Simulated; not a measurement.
Set up this calculation, as the native input.

```yaml
Task: single point
Functional: PBE
Potentials_or_basis: built-in PAW
Cutoff: "420 eV (not typed: the program's choice for these potentials)"
k_mesh: 10 × 10 × 10
Occupations: fermi-dirac, width 0.05 eV
Spin: no spin polarisation
```

ScCu2Si2:

```xyz
5
Lattice="-1.9015 1.9015 5.0103 1.9015 -1.9015 5.0103 1.9015 1.9015 -5.0103" Properties=species:S:1:pos:R:3 pbc="T T T"
Cu    0.0129    1.9364    2.5179
Cu    1.9045    0.0284    2.5440
Sc    0.0317    0.0177    0.0273
Si   -0.0013    0.0059    3.8692
Si   -0.0047    0.0133    6.1453
```

The cell comes from a database or a generator and needn't be the stable form of this composition.

The cell isn't the ideal one: atoms moved at random, drawn with an rms of 0.05 Å.

These files were run (other wordings do the same):

input.yaml

```yaml
crystal:
  lattice:
    - [-1.9015105017, 1.9015105017, 5.0102936777]
    - [1.9015105017, -1.9015105017, 5.0102936777]
    - [1.9015105017, 1.9015105017, -5.0102936777]
  atoms:
    - { symbol: Cu, position: [0.760452, 0.254675, 0.512575] }
    - { symbol: Cu, position: [0.261342, 0.754671, 0.508261] }
    - { symbol: Sc, position: [0.00738, 0.011058, 0.012985] }
    - { symbol: Si, position: [0.387687, 0.38579, 0.001218] }
    - { symbol: Si, position: [0.616761, 0.612021, 0.002246] }
hamiltonian:
  xc: pbe
  pseudopotentials: { kind: paw }
kpoints:
  mp_grid: { grid: [10, 10, 10] }
scf:
  occupations: { method: fermi_dirac, width: 0.05 }
output:
  forces: true
  stress: true
  eigenvalues: true
```

Potentials or basis: built-in PAW.

The run is started by

```bash
$ dft run input.yaml --threads 2 --pin off --max-ram 5120MiB --backend cpu --events-out ev --progress --plain --runs-dir out
```

Results of the run:

```
Pressure               : 2.6 GPa
Largest force          : 0.402 eV/Å
Band gap on the k mesh : none (metal or under the smearing width)
```

It took 65 s on 2 threads of Intel(R) Xeon(R) Processor @ 2.70GHz, on a shared host, peak memory 1.1 GiB.
